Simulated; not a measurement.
# YAlSe3: from a guess to a relaxed structure, part 3 of 3

The task: take a trial cell of YAlSe3 to zero force and stress.

DFT PBE, scalar-relativistic, plane waves, PAW.

## 4. Relaxation on the finer mesh

The end of the coarse run is made exact in the group found at a tolerance of 0.06 Å and reduced to its primitive cell.

Input file input.yaml:

```yaml
crystal:
  lattice:
    - [5.4822366848, 0.0, 0.0]
    - [0.0, 5.4822366848, 0.0]
    - [0.0, 0.0, 5.4822366848]
  atoms:
    - { symbol: "Y", position: [0.5, 0.5, 0.5] }
    - { symbol: Al, position: [0.0, 0.0, 0.0] }
    - { symbol: Se, position: [0.5, 0.0, 0.5] }
    - { symbol: Se, position: [0.0, 0.5, 0.5] }
    - { symbol: Se, position: [0.5, 0.5, 0.0] }
basis:
  ecutwfc: 420
kpoints:
  mp_grid: { grid: [8, 8, 8] }
hamiltonian:
  xc: pbe
scf:
  occupations: { method: gaussian, width: 0.1 }
output:
  forces: true
  stress: true
  eigenvalues: true
  write_density: true
  write_potential: true
  elf: true
  volumetric_format: npy
relax:
  adjacent_minimum: "off"
  f_tol: 0.01
  max_steps: 80
  cell: { stress_tol: 0.05 }
```

Command:

```bash
dft run input.yaml --threads 1 --pin off --max-ram 2048MiB --backend cpu --events-out ev --progress --plain --runs-dir out
```

Log:

```text
Warning: RAYON_NUM_THREADS=1 ignored (pool sized by the plan → 1); use --threads N
Engine: dft, aarch64-unknown-linux-gnu
Pseudopotentials: kind: paw
Pseudopotential: Y, paw, valence charge 11, recommended cutoff 420 eV (normal), Y.paw
Pseudopotential: Al, paw, valence charge 3, recommended cutoff 420 eV (normal), Al.paw
Pseudopotential: Se, paw, valence charge 16, recommended cutoff 420 eV (normal), Se.paw
Functional definition: PBE
  parameter kappa = 0.804
  parameter beta = 0.06672455060314922
  exchange = pbe_x(kappa = kappa, mu = beta*pi^2/3)
  correlation = pbe_c(beta = beta)
Crystal: 5 atoms, lattice volume = 164.768 Å³
Basis set: ecut = 420 eV, 3191 PW (Γ), exchange–correlation on 80×80×80 points (8 copies of the dense FFT grid, shifted against one another)
Bands: 38, of which v1, the nominal top of the filled ones, is band 31 counted from 1 (30 counted from 0)
Symmetry: 48 space group operations
Space group: Pm-3m (ITA 221), of the structure as read, at distance tolerance 5.5e-5 Å
k-points: 35 of 512
Non-local potential: Y, projectors of the file, l = 0: 3, l = 1: 2, l = 2: 2, l = 3: 1
Non-local potential: Al, projectors of the file, l = 0: 2, l = 1: 2, l = 2: 1
Non-local potential: Se, projectors of the file, l = 0: 2, l = 1: 2, l = 2: 3, l = 3: 1
PAW form: soft (Blöchl's): semilocal exchange-correlation on the pseudo side does not see the compensation charge
PAW one-centre angular grid: Y, 590 points (default); XC on 64 Gauss nodes
PAW one-centre angular grid: Al, 110 points (default); XC on 64 Gauss nodes
PAW one-centre angular grid: Se, 590 points (default); XC on 64 Gauss nodes
Initial density: superposition of atomic densities (neutral atoms: chi_scale 0, normalization atom), corrected by the library's trained network
Initial wavefunctions: pseudopotential atomic-orbital guess
Functional: x = pbe(κ = 0.804, μ = 0.2195149727645171), c = pbe(β = 0.06672455060314922)
SCF iter   1: F=—  HF=-20795.165469 eV  |F-HF|=—  |Δ(HF+E_count)|=         —  Δρ=4.28e-3  dr2=1.02e-1  ethr=1.77e-3  ⟨swp⟩=6.5  Hψ=5377  notcnv=0  defer=3
preconditioner: auto → LDOS  [metal: Δε(μ)=0.016 eV  Ē_g=7.167 eV  σ=0.100 eV  W_gap=0.09  n_scr=32 (ndim 8)  ℏωp=14.2 eV  f_vac=0.033  D(μ)=7.38/eV (n_scr^D=80)  β→1.0]
SCF iter   2: F=—  HF=-20795.130233 eV  |F-HF|=—  |Δ(HF+E_count)|=   3.52e-2  Δρ=9.31e-4  dr2=2.02e-3  ethr=1.64e-4  ⟨swp⟩=2.9  Hψ=2167  notcnv=0  defer=32
SCF iter   3: F=—  HF=-20795.130860 eV  |F-HF|=—  |Δ(HF+E_count)|=   6.27e-4  Δρ=3.16e-4  dr2=2.98e-4  ethr=3.25e-6  ⟨swp⟩=3.0  Hψ=2427  notcnv=0  defer=32
SCF iter   4: F=—  HF=-20795.130889 eV  |F-HF|=—  |Δ(HF+E_count)|=   2.85e-5  Δρ=9.50e-5  dr2=1.17e-5  ethr=4.80e-7  ⟨swp⟩=2.0  Hψ=2353  notcnv=0  defer=32
SCF iter   5: F=—  HF=-20795.130836 eV  |F-HF|=—  |Δ(HF+E_count)|=   5.30e-5  Δρ=3.61e-5  dr2=3.23e-6  ethr=1.89e-8  ⟨swp⟩=2.0  Hψ=2359  notcnv=0  defer=32
SCF iter   6: F=—  HF=-20795.130836 eV  |F-HF|=—  |Δ(HF+E_count)|=   6.71e-7  Δρ=8.93e-6  dr2=1.29e-7  ethr=5.21e-9  ⟨swp⟩=2.0  Hψ=2350  notcnv=0  defer=32
SCF iter   7: F=-20795.130836 eV  HF=-20795.130836 eV  |F-HF|=6.16e-9  |Δ(HF+E_count)|=   8.78e-8  Δρ=1.52e-6  dr2=3.39e-9  ethr=1.61e-10  ⟨swp⟩=11.8  Hψ=8020  notcnv=0
SCF 1 converged in 7 iterations: F = -20795.130836 eV  dr2 = 3.39e-9
relax step   1: F+E_penalty+E_count = -20795.13083647 eV  Δ(F+E_penalty+E_count) = +0.000e0 eV  max|allowed force component| = 1.069e-28 eV/Å  Δτ_max = 0.0000 Å  P = +0.234 GPa  Ω = 164.768 Å³  (7 SCF iters, dr2 threshold 1.00e-7 eV, accepted)
Crystal: 5 atoms, lattice volume = 165.729 Å³
Basis set: ecut = 420 eV, 3239 PW (Γ), exchange–correlation on 80×80×80 points (8 copies of the dense FFT grid, shifted against one another)
Initial density: handed on by an earlier stage of this run
Initial wavefunctions: those handed on with the density
iter 1 solved again at ethr=9.87e-7 eV; its pass at ethr=3.10e-3 eV (dr2=6.12e-4 eV) is discarded
SCF iter   1: F=—  HF=-20795.131828 eV  |F-HF|=—  |Δ(HF+E_count)|=         —  Δρ=3.37e-4  dr2=6.26e-4  ethr=9.87e-7  ⟨swp⟩=2.4  Hψ=5850  notcnv=0
preconditioner: auto → LDOS  [metal: Δε(μ)=0.021 eV  Ē_g=7.248 eV  σ=0.100 eV  W_gap=0.12  n_scr=32 (ndim 8)  ℏωp=14.1 eV  f_vac=0.032  D(μ)=7.92/eV (n_scr^D=80)  β→1.0]
SCF iter   2: F=—  HF=-20795.131609 eV  |F-HF|=—  |Δ(HF+E_count)|=   2.19e-4  Δρ=1.31e-4  dr2=1.61e-5  ethr=9.87e-7  ⟨swp⟩=2.0  Hψ=1843  notcnv=0
SCF iter   3: F=—  HF=-20795.131582 eV  |F-HF|=—  |Δ(HF+E_count)|=   2.67e-5  Δρ=2.59e-5  dr2=1.53e-6  ethr=2.60e-8  ⟨swp⟩=2.0  Hψ=1891  notcnv=0
SCF iter   4: F=-20795.131582 eV  HF=-20795.131582 eV  |F-HF|=7.34e-8  |Δ(HF+E_count)|=   1.83e-7  Δρ=5.95e-6  dr2=1.22e-7  ethr=2.20e-10  ⟨swp⟩=7.0  Hψ=8549  notcnv=0
SCF 2 converged in 4 iterations: F = -20795.131582 eV  dr2 = 1.22e-7
relax step   2: F+E_penalty+E_count = -20795.13158211 eV  Δ(F+E_penalty+E_count) = -7.456e-4 eV  max|allowed force component| = 1.077e-29 eV/Å  Δτ_max = 0.0000 Å  P = +0.027 GPa  Ω = 165.729 Å³  energy of the carried Pulay correction = -3.075e-5 eV  (4 SCF iters, dr2 threshold 1.36e-7 eV, accepted)
Initial wavefunctions: pseudopotential atomic-orbital guess (no wavefunctions were taken with the density)
iter 1 solved again at ethr=5.29e-9 eV; its pass at ethr=3.10e-3 eV (dr2=3.28e-6 eV) is discarded
SCF iter   1: F=—  HF=-20795.129748 eV  |F-HF|=—  |Δ(HF+E_count)|=         —  Δρ=1.95e-4  dr2=1.50e-6  ethr=5.29e-9  ⟨swp⟩=3.3  Hψ=9047  notcnv=0
preconditioner: auto → LDOS  [metal: Δε(μ)=0.021 eV  Ē_g=7.245 eV  σ=0.100 eV  W_gap=0.12  n_scr=32 (ndim 8)  ℏωp=14.1 eV  f_vac=0.032  D(μ)=7.84/eV (n_scr^D=80)  β→1.0]
SCF iter   2: F=—  HF=-20795.131611 eV  |F-HF|=—  |Δ(HF+E_count)|=   1.86e-3  Δρ=5.87e-6  dr2=1.37e-7  ethr=2.42e-9  ⟨swp⟩=2.0  Hψ=1760  notcnv=0
SCF iter   3: F=—  HF=-20795.131612 eV  |F-HF|=—  |Δ(HF+E_count)|=   1.19e-7  Δρ=2.37e-6  dr2=1.75e-8  ethr=2.21e-10  ⟨swp⟩=2.1  Hψ=2415  notcnv=0
SCF iter   4: F=—  HF=-20795.131612 eV  |F-HF|=—  |Δ(HF+E_count)|=   1.76e-8  Δρ=1.28e-6  dr2=6.22e-9  ethr=2.82e-11  ⟨swp⟩=2.0  Hψ=2415  notcnv=0
SCF iter   5: F=—  HF=-20795.131612 eV  |F-HF|=—  |Δ(HF+E_count)|=   6.03e-9  Δρ=3.31e-7  dr2=1.75e-10  ethr=1.00e-11  ⟨swp⟩=2.0  Hψ=2422  notcnv=0
SCF iter   6: F=-20795.131612 eV  HF=-20795.131612 eV  |F-HF|=1.82e-11  |Δ(HF+E_count)|=   1.06e-9  Δρ=6.78e-8  dr2=9.26e-12  ethr=1.00e-12  ⟨swp⟩=5.8  Hψ=5337  notcnv=0
SCF 3 converged in 6 iterations: F = -20795.131612 eV  dr2 = 9.26e-12
relax step   3: F+E_penalty+E_count = -20795.13161154 eV  Δ(F+E_penalty+E_count) = -2.943e-5 eV  max|allowed force component| = 1.187e-29 eV/Å  Δτ_max = 0.0000 Å  P = +0.026 GPa  Ω = 165.729 Å³  stress off target by 2.62e-2 GPa  SCF on the basis re-selected at this cell (its energy is not comparable with the rows above)  (6 SCF iters)
basis re-selected at this cell: Δ(F+E_penalty+E_count) = -2.943e-5 eV, ΔP = -0.000 GPa vs the last step (what re-selecting the basis moved, of the pressure what is left beyond the Pulay correction that the steps carried, after the strain that the cell walked since its last selection, with what the two solves' SCF thresholds leave and, on support functions, any second-order correction that the steps lacked; it is no measure of the basis error at this ecutwfc). This SCF's stress stands 2.62e-2 GPa from its target on what of the cell is left free (relax.cell.stress_tol is 5.00e-2 GPa) and its largest allowed force component is 1.19e-29 eV/Å (relax.f_tol is 1.00e-2 eV/Å): within both
SCF converged after 6 iterations
Free energy (F): -20795.131612 eV
Harris-Foulkes:  -20795.131612 eV  (|F-HF|=1.82e-11)
Internal energy: -20795.092395 eV  (E = F + TS)
E sigma→0 (E₀):  -20795.112003 eV
Entropy (-TS):   -0.039217 eV (-7.843 meV/atom)
Fermi energy:    4.101857 eV
--- Per-component energies (eV) ---
  E_band       = -1443.418341
  E_kinetic    = 674.781077
  E_local      = -10048.148069  (includes V_loc(G=0)·N_el)
  E_nonlocal   = -1726.190676
  E_hartree    = 4785.429009
  E_xc         = -520.815088
  E_vxc        = -515.720563  (∫ρ·V_xc dr)
  E_paw        = -9025.615083  (= ΣΔE_a)
  E_vpaw       = 601.003492  (= ΣTr[D̂ρ^β])
  E_aug_tail   = -0.001756  (compensation charges beyond the density's cutoff)
  E_ewald      = -4934.531808
  E_smearing   = -0.039217  (= −TS)
  E_closure    = -0.000000  (closes the sum)
  Σ components = -20795.131612   (vs F -20795.131612, Δ=0.00e0)
--- Forces (eV/Å), atoms counted from 1 ---
  atom   1  Y     -0.00000000    -0.00000000    -0.00000000
  atom   2  Al    -0.00000000    -0.00000000     0.00000000
  atom   3  Se     0.00000000    -0.00000000    -0.00000000
  atom   4  Se    -0.00000000     0.00000000    -0.00000000
  atom   5  Se     0.00000000    -0.00000000     0.00000000
  max |Σ_I F_I| component: 1.43e-29 eV/Å
--- Stress (GPa, compression-positive) ---
        0.026168      -0.000000       0.000000
       -0.000000       0.026168      -0.000000
        0.000000      -0.000000       0.026168
  P = ⅓ Tr σ = 0.0262 GPa (0.262 kbar)
--- Band table (eV; the first three rows and the last of 35) ---
  k-point 0: bands = ["-42.3513", "-42.3513", "-42.3513", "-42.3509", "-42.3509", "-42.3506", "-42.2701", "-42.2701", "-42.2701", "-42.2695", "-42.2695", "-42.2695", "-42.2531", "-42.2514", "-42.2514", "-37.1371", "-17.2339", "-17.2339", "-17.2339", "-7.7769", "-7.1240", "-7.1240", "1.4727", "2.0503", "2.0503", "2.0503", "3.7609", "3.7609", "3.7609", "4.2145", "4.2145", "4.2145", "6.8590", "6.8590", "6.8590", "8.1354", "8.1354", "8.1354"]
  k-point 1: bands = ["-42.3513", "-42.3513", "-42.3513", "-42.3509", "-42.3509", "-42.3506", "-42.2701", "-42.2701", "-42.2701", "-42.2695", "-42.2695", "-42.2695", "-42.2530", "-42.2514", "-42.2514", "-37.1371", "-17.2378", "-17.2338", "-17.2338", "-7.7437", "-7.1227", "-7.1135", "1.2942", "2.0867", "2.0867", "2.1774", "3.6588", "3.6588", "3.7111", "3.9823", "4.1627", "4.1627", "6.8735", "7.1220", "7.1220", "7.7984", "8.0337", "8.0337"]
  k-point 2: bands = ["-42.3513", "-42.3513", "-42.3513", "-42.3509", "-42.3509", "-42.3507", "-42.2701", "-42.2700", "-42.2700", "-42.2696", "-42.2696", "-42.2695", "-42.2528", "-42.2515", "-42.2514", "-37.1374", "-17.2473", "-17.2335", "-17.2335", "-7.6650", "-7.1195", "-7.0843", "1.0478", "2.1173", "2.1956", "2.1956", "3.3627", "3.3627", "3.5974", "3.7802", "4.1279", "4.1279", "6.9093", "7.1795", "7.7056", "7.7056", "7.8459", "7.8459"]
  k-point 34: bands = ["-42.3514", "-42.3513", "-42.3513", "-42.3508", "-42.3508", "-42.3508", "-42.2698", "-42.2698", "-42.2698", "-42.2697", "-42.2697", "-42.2697", "-42.2516", "-42.2516", "-42.2516", "-37.1390", "-17.2589", "-17.2589", "-17.2589", "-6.9964", "-6.9964", "-6.9964", "0.6427", "1.4818", "1.4914", "1.4914", "1.4914", "2.0703", "2.0703", "4.7056", "4.7056", "4.7056", "7.8472", "7.8472", "7.8472", "9.8631", "9.8631", "9.8631"]
--- Relaxed structure (2 steps of the walk, 2 accepted, 1 SCFs on fresh bases) ---
  F+E_penalty+E_count = -20795.13161154 eV   max|allowed force component| = 1.187e-29 eV/Å   (the final SCF, on the basis selected at the relaxed cell)
  cell:  # Å, volume = 165.7294 Å³
    - [5.492876640834554, -1.6049416203226965e-35, 1.6049416203226965e-35]
    - [1.6049416203226965e-35, 5.492876640834554, 1.6049416203226965e-35]
    - [1.1234591342258874e-34, 1.6049416203226965e-35, 5.492876640834554]
  atoms:
    - { symbol: Y, position: [0.5, 0.5, 0.5] }
    - { symbol: Al, position: [-7.904332891875804e-36, -1.2295628942917916e-35, -6.440567541528434e-36] }
    - { symbol: Se, position: [0.5, 4.039992366958744e-35, 0.5] }
    - { symbol: Se, position: [-1.3759394293265287e-35, 0.5, 0.5] }
    - { symbol: Se, position: [0.5, 0.5, -5.85506140138949e-37] }
```

Wall time 44 s (1 thread of Arm Neoverse V1, shared host); peak memory 0.5 GiB.

Relaxation path:

| step | energy from step 1 (eV/cell) | largest force component (eV/Å) | pressure (GPa) | volume (Å³) |
| --- | --- | --- | --- | --- |
| 1 | 0.0000 | 0.0000 | 0.23 | 164.77 |
| 2 | -0.0007 | 0.0000 | 0.03 | 165.73 |
| 3 | -0.0008 | 0.0000 | 0.03 | 165.73 |

Step 1 is the start. Step 3 repeats the geometry before it on a plane-wave basis chosen anew for that cell, so its energy need not be comparable with the rows above.

|  | before | after | change |
| --- | --- | --- | --- |
| a (Å) | 5.482 | 5.493 | +0.2 % |
| b (Å) | 5.482 | 5.493 | +0.2 % |
| c (Å) | 5.482 | 5.493 | +0.2 % |
| volume (Å³/atom) | 32.95 | 33.15 | +0.6 % |
| shortest distance (Å) | 2.741 | 2.746 | +0.2 % |
| space group (0.01 Å) | Pm-3m | Pm-3m | same |

Forces and stress were held to the start's 48 operations: a distortion of lower symmetry was not tested.

Density in a lattice plane of the grid's cell (edges 5.49 and 5.49 Å, at 0.500 of the third edge), which holds Y and Se.

Ten even steps from ' ' (0.00 e/Å³) to '@' (45.31 e/Å³):
```
                    ..--++--..                  
                        ..                      
                                                
                                                
                                                
                                                
                                                
..                                              
++--..                                      ..--
@@**::                                      ::**
++--..                                      ..--
..                                              
                                                
                                                
                                                
                                                
                                                
                        ..                      
                    ..--++--..                  
                    ..**@@**..                  
```
Columns run along the first of these edges and rows up along the second, over one cell in 24 and 20 even steps from the bottom left corner. Atoms in the plane (fractional): Y at (0.50, 0.50), Se at (1.00, 0.50), Se at (0.50, 1.00).

ELF in the same plane.

Ten even steps from ' ' (0.01) to '@' (0.85):
```
        ::==##%%@@%%##==--==##%%@@%%##==::      
        ..--**%%@@@@@@%%%%%%@@@@@@%%**--..      
......    ..==##%%@@@@@@@@@@@@@@%%##==..    ....
====--::....::==**##%%%%%%%%%%##**==::....::--==
####**++--......::----======----::......--++**##
%%%%%%%%**==..    ..::------::..    ..==**%%%%%%
@@@@@@@@%%**::  ..--**%%%%%%**--..  ::**%%@@@@@@
####@@@@@@%%--..--##@@@@@@@@@@##--..--%%@@@@@@##
::==##@@@@%%--::**@@@@%%##%%@@@@**::--%%@@@@##==
..::**@@@@%%==::##@@@@**--**@@@@##::==%%@@@@**::
::==##@@@@%%--::**@@@@%%##%%@@@@**::--%%@@@@##==
####@@@@@@%%--..--##@@@@@@@@@@##--..--%%@@@@@@##
@@@@@@@@%%**::  ..--**%%%%%%**--..  ::**%%@@@@@@
%%%%%%%%**==..    ..::------::..    ..==**%%%%%%
####**++--......::----======----::......--++**##
====--::....::==**##%%%%%%%%%%##**==::....::--==
......    ..==##%%@@@@@@@@@@@@@@%%##==..    ....
        ..--**%%@@@@@@%%%%%%@@@@@@%%**--..      
        ::==##%%@@%%##==--==##%%@@%%##==::      
        ::++##%%@@%%++::..::++%%@@%%##++::      
```
Columns run along the first of these edges and rows up along the second, over one cell in 24 and 20 even steps from the bottom left corner. Atoms in the plane (fractional): Y at (0.50, 0.50), Se at (1.00, 0.50), Se at (0.50, 1.00).

Both are smooth fields of the valence electrons: close to the nuclei they are not physical.

Maxima of ELF outside the ion cores: 0.97 in the shell around Al, 0.9 Å from Al; 0.84 in the shell around Se, 0.8 Å from Se.

## 5. Changing settings: xc lda, eigensolver.kind davidson, ecutwfc left out

Input file input.yaml:

```yaml
crystal:
  lattice:
    - [5.4928766408, 0.0, 0.0]
    - [0.0, 5.4928766408, 0.0]
    - [0.0, 0.0, 5.4928766408]
  atoms:
    - { symbol: "Y", position: [0.5, 0.5, 0.5] }
    - { symbol: Al, position: [0.0, 0.0, 0.0] }
    - { symbol: Se, position: [0.5, 0.0, 0.5] }
    - { symbol: Se, position: [0.0, 0.5, 0.5] }
    - { symbol: Se, position: [0.5, 0.5, 0.0] }
kpoints:
  mp_grid: { grid: [8, 8, 8] }
hamiltonian:
  xc: lda
scf:
  occupations: { method: gaussian, width: 0.1 }
  eigensolver: { kind: davidson }
output:
  forces: true
  eigenvalues: true
  stress: true
```

Command:

```bash
dft run input.yaml --threads 1 --pin off --max-ram 2048MiB --backend cpu --events-out ev --progress --plain --runs-dir out
```

Log, cut to the lines that bear on the results:

```text
Warning: RAYON_NUM_THREADS=1 ignored (pool sized by the plan → 1); use --threads N
[...]
[... 4 set-up lines as earlier in the session ...]
Functional definition: SPW92
[...]
Crystal: 5 atoms, lattice volume = 165.729 Å³
[...]
  atom   2  Al    -0.00000000     0.00000000     0.00000000
  atom   3  Se     0.00000000    -0.00000000     0.00000000
  atom   4  Se     0.00000000     0.00000000    -0.00000000
  atom   5  Se    -0.00000000     0.00000000     0.00000000
[...]
--- Stress (GPa, compression-positive) ---
       -2.929526       0.000000       0.000000
        0.000000      -2.929526       0.000000
       -0.000000       0.000000      -2.929526
  P = ⅓ Tr σ = -2.9295 GPa (-29.295 kbar)
--- Band table (eV; the first three rows and the last of 35) ---
[...]
```

Run time: 17 s. Hardware: 1 thread of Arm Neoverse V1, shared host; peak memory 0.43 GiB.

```tsv
run	ending	energy change	pressure (GPa)	gap (eV)	force (eV/Å)	cycles	time
step 4	converged	-	0.0	0.00	0.00	-	44 s
variant	converged	not comparable	-2.9	0.00	0.00	6	17 s
```

A change of functional puts the total energy on another scale; the pressure goes from 0.0 to -2.9 GPa. At this fixed cell a lower pressure means that this functional prefers a smaller volume than the reference.

## 6. Summary of results

This closing draws on all 3 parts. Changes of volume or cell count from the first structure of part 1.

| quantity | value |
| --- | --- |
| symmetry at the end (tolerance 0.05 Å) | space group Pm-3m (No. 221) |
| conventional cell | a = 5.493 Å, b = 5.493 Å, c = 5.493 Å, α = 90.00°, β = 90.00°, γ = 90.00° |
| volume | 33.15 Å³/atom |
| energy over the elements | -0.34 eV/atom |
| gap on the mesh | none (metal) |

**Reading.** The space group Pm-3m (No. 221) is kept, and the volume per atom grows by 52.8 % from the first guess. It lies below the elements, which doesn't yet make it stable: competing phases were not computed in this session. No finished test with a distortion of lower symmetry is shown, so the end may be a saddle point.
